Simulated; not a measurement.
Crystal: TiTc.

```
CELL_PARAMETERS angstrom
3.11000 0.00000 0.00000
0.00000 3.11000 0.00000
0.00000 0.00000 3.11000
ATOMIC_POSITIONS crystal
Tc 0.00000 0.00000 0.00000
Ti 0.50000 0.50000 0.50000
```

Base run:

```yaml
Program: an electronic-structure code
Functional: PBEsol
Potentials_or_basis: all-electron LAPW, scalar-relativistic
Cutoff: 259 eV
Density_cutoff: 1035 eV
Basis_error_allowed: 0.001 eV/atom
k_mesh: 9 × 9 × 9
Occupations: gaussian, width 0.02 eV
Spin: no spin polarisation
```

Its results: band gap on the k mesh none (metal or under the smearing width); pressure -8.1 GPa.

Q: The run is repeated on the same cell with these changes: functional from PBEsol to LDA. What comes out?

A: Band gap on the k mesh none (metal or under the smearing width); pressure -13.4 GPa.

LDA binds more tightly than PBEsol, so the same cell stands under less pressure.

Not every run made on this cell is shown here.

Wall times with 2 atoms in the input: LDA single point, 8.8 s; PBEsol single point, 9 s. They ran on one thread of Arm Neoverse V2. Each time covers all that its run computed. The hosts were shared with other jobs. The program was a development build.
